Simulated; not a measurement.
**Bh⁺ in [Rn] 5f14 6d4 7s2: an all-electron calculation**

What are the levels of the bohrium ion Bh+, how large are its shells, and how does its energy divide?

Program: a radial shooting solver on a logarithmic mesh, Libxc functionals. Level of theory: scalar-relativistic Kohn-Sham, HCTH/407, spin-polarised, spherical densities, finite nucleus; open shells are filled with parallel spins first. These are calculated values, not measurements, unless marked.

### 1 What is computed

```
element            : bohrium (Z = 107)
charge             : +1
electrons          : 106
configuration      : [Rn] 5f14 6d4 7s2
nuclear rms radius : 5.9733 fm
```

The outer shells:

Bh⁺
```
[Rn] core
5f [↑↓][↑↓][↑↓][↑↓][↑↓][↑↓][↑↓]
6d [↑ ][↑ ][↑ ][↑ ][  ]
7s [↑↓]
```

In the logs a row gives level, spin channel, occupation and eigenvalue; Etot, Ekin, Encl (electron-nucleus), Eh (Hartree) and Exc are energies, all in hartree; err is the last residual, it the number of iterations.

### 2 The calculation

Settings of this run:

```text
Z 107
configuration [Rn] 5f14 6d4 7s2 7p0 6f0 7d0
relativity scalar-relativistic
functional hcth_407
spin polarised
nucleus finite rms 5.9733 fm
c 137.035999084
```

Command:

```
python run_ks.py task.json out
```

This one command runs every case of the session in turn.

Log:

```text
1s      1   1.0000       -6240.91727976
2s      1   1.0000       -1243.47245953
2p      1   3.0000        -964.34318708
3s      1   1.0000        -329.17085484
3p      1   3.0000        -254.11518736
3d      1   5.0000        -203.94647413
4s      1   1.0000         -91.64706491
4p      1   3.0000         -67.28593449
4d      1   5.0000         -48.16420442
4f      1   7.0000         -29.71772894
5s      1   1.0000         -22.76476667
5p      1   3.0000         -14.76518231
5d      1   5.0000          -7.96591985
5f      1   7.0000          -1.73081102
6s      1   1.0000          -3.97766058
6p      1   3.0000          -2.00494537
6d      1   4.0000          -0.52871162
7s      1   1.0000          -0.58626030
7p      1   0.0000          -0.27377737
6f      1   0.0000          -0.03133486
7d      1   0.0000          -0.07750946
1s      2   1.0000       -6240.91740350
2s      2   1.0000       -1243.46857460
2p      2   3.0000        -964.33965367
3s      2   1.0000        -329.16935692
3p      2   3.0000        -254.11366690
3d      2   5.0000        -203.94380754
4s      2   1.0000         -91.64409950
4p      2   3.0000         -67.28310619
4d      2   5.0000         -48.16081811
4f      2   7.0000         -29.71453533
5s      2   1.0000         -22.75743978
5p      2   3.0000         -14.75942253
5d      2   5.0000          -7.96078806
5f      2   7.0000          -1.71404072
6s      2   1.0000          -3.94144798
6p      2   3.0000          -1.92614839
6d      2   0.0000          -0.41611218
7s      2   1.0000          -0.49510778
7p      2   0.0000          -0.24413405
6f      2   0.0000          -0.03574169
7d      2   0.0000          -0.08133643
Etot -41498.66051203606
Ekin 52909.56313497614
Encl -108752.46282118445
Eh 14989.028948489111
Exc -644.7897743168578
err 4.106018161523863e-09
it 16
```

Residual by iteration: 2.2e+01, 1.2e+01, 2.0e+00, 1.6e-01, 1.7e-01, 4.8e-03, 4.1e-04, 7.5e-04, 2.3e-04, 5.2e-05, 1.6e-06, 7.8e-07, 7.3e-08, 3.3e-08, 4.1e-09, 4.1e-09.

### 3 Shells

Sizes of the orbitals, from the radial functions (bohr):

```
  level  occupation  energy (eV)      <r>  outermost maximum (interpolated)  90 % within  nodes
1s down           1      -169824  0.01069                           0.00594       0.0202      0
  1s up           1      -169824  0.01069                           0.00594       0.0202      0
  2s up           1       -33837  0.04484                            0.0375       0.0707      1
2s down           1       -33837  0.04484                            0.0375       0.0707      1
  2p up           3       -26241  0.04411                            0.0339       0.0725      0
2p down           3       -26241  0.04411                            0.0339       0.0725      0
  3s up           1      -8957.2   0.1165                             0.108        0.172      2
3s down           1      -8957.2   0.1165                             0.108        0.172      2
  3p up           3      -6914.8   0.1247                             0.115        0.187      1
3p down           3      -6914.8   0.1247                             0.115        0.187      1
  3d up           5      -5549.7   0.1145                            0.0946        0.177      0
3d down           5      -5549.6   0.1145                            0.0946        0.177      0
  4s up           1      -2493.8   0.2489                             0.239        0.356      3
4s down           1      -2493.8   0.2489                             0.239        0.356      3
  4p up           3      -1830.9   0.2756                             0.263        0.397      2
4p down           3      -1830.9   0.2756                             0.263        0.397      2
  4d up           5      -1310.6   0.2844                             0.266        0.419      1
4d down           5      -1310.5   0.2844                             0.266        0.419      1
  4f up           7      -808.66   0.2716                             0.225        0.414      0
4f down           7      -808.57   0.2716                             0.225        0.414      0
  5s up           1      -619.46   0.4961                             0.479        0.698      4
5s down           1      -619.26   0.4961                             0.479        0.698      4
  5p up           3      -401.78   0.5690                             0.543        0.806      3
5p down           3      -401.62   0.5690                             0.543        0.806      3
  5d up           5      -216.76   0.6480                             0.599        0.936      2
5d down           5      -216.62   0.6477                             0.600        0.936      2
  6s up           1      -108.24    1.052                             0.974         1.49      5
6s down           1      -107.25    1.045                             0.972         1.48      5
  6p up           3      -54.557    1.328                              1.19         1.91      4
6p down           3      -52.413    1.311                              1.18         1.88      4
  5f up           7      -47.098   0.8285                             0.684         1.27      1
5f down           7      -46.641   0.8214                             0.684         1.26      1
  7s up           1      -15.953    2.628                              2.32         3.79      6
  6d up           4      -14.387    2.006                              1.63         3.03      3
7s down           1      -13.473    2.809                              2.40         4.12      6
6d down           0      -11.323    2.088                              1.60         3.25      3
  7p up           0       -7.450    3.788                              3.21         5.53      5
7p down           0       -6.643    4.117                              3.59         5.97      5
```

The radial density on a logarithmic grid:

```
r (bohr)  4πr²ρ (e/bohr)
0.000551           26.39
0.000897           45.78
 0.00145           74.52
 0.00236           112.6
 0.00382           149.2
 0.00622           164.5
  0.0100           148.0
  0.0164           146.5
  0.0265           205.0
  0.0431           203.4
  0.0697           184.4
   0.113           204.5
   0.183           150.7
   0.299           125.8
   0.487           65.28
   0.786           42.48
    1.28           15.46
    2.07           4.367
    3.37          0.9163
    5.45         0.04776
```

Electron localisation function: r (bohr), ELF and a bar.

```
 0.000469  1.00 ##############################
 0.000765  1.00 ##############################
  0.00124  1.00 ##############################
  0.00201  1.00 ##############################
  0.00325  1.00 ##############################
  0.00530  0.97 #############################
  0.00856  0.76 #######################
   0.0140  0.34 ##########
   0.0225  0.58 #################
   0.0367  0.73 ######################
   0.0594  0.35 ##########
   0.0967  0.69 #####################
    0.156  0.34 ##########
    0.255  0.71 #####################
    0.411  0.30 #########
    0.670  0.61 ##################
     1.08  0.48 ##############
     1.76  0.43 #############
     2.85  0.45 ##############
     4.64  0.19 ######
```

Radial Coulomb (F) and exchange (G) integrals, eV:

```csv
integral,shells,value
F0,"6d, 6d",12.282
F2,"6d, 6d",6.497
F4,"6d, 6d",4.319
F0,"6d, 7s",10.358
G2,"6d, 7s",3.895
F0,"6d, 5f",15.466
F2,"6d, 5f",4.456
F4,"6d, 5f",2.201
G1,"6d, 5f",1.723
G3,"6d, 5f",1.456
```

X-ray form factor f at sin θ/λ (1/Å): 0.05: 104.73, 0.15: 96.75, 0.25: 86.79, 0.4: 73.25, 0.6: 59.23, 1: 42.25, 1.5: 30.80.

### 4 Results

| quantity | value |
| --- | --- |
| total energy | -41498.6605 hartree |
| exchange-correlation share of it | 1.55 % |
| −T/E | 1.2750 |
| highest occupied level | 7s down, -13.473 eV |
| most extended occupied level | 7s down, <r> = 2.81 bohr |
| radius at density 0.001 e/bohr³ | 4.37 bohr |
| maxima of the radial density | 5 |
| ionisation energy, NIST | 17.5 (semi-emp.) eV |

**Reading.** The radial density shows 5 maxima for 7 occupied principal shells; where shells overlap, one shows as a shoulder or not at all. Relativity lifts −T/E to 1.275. The top level binds by 13.473 eV, 77 % of the NIST ionisation energy of 17.5 eV; the potential of a semilocal functional falls off too fast, so its top eigenvalue is too shallow. Open shells are spherical and high-spin; term and fine-structure splittings are not resolved. Spin-orbit splitting is averaged out at the scalar-relativistic level.

Run time: the run behind this took 0.54 s of wall time on one thread (processor not recorded).
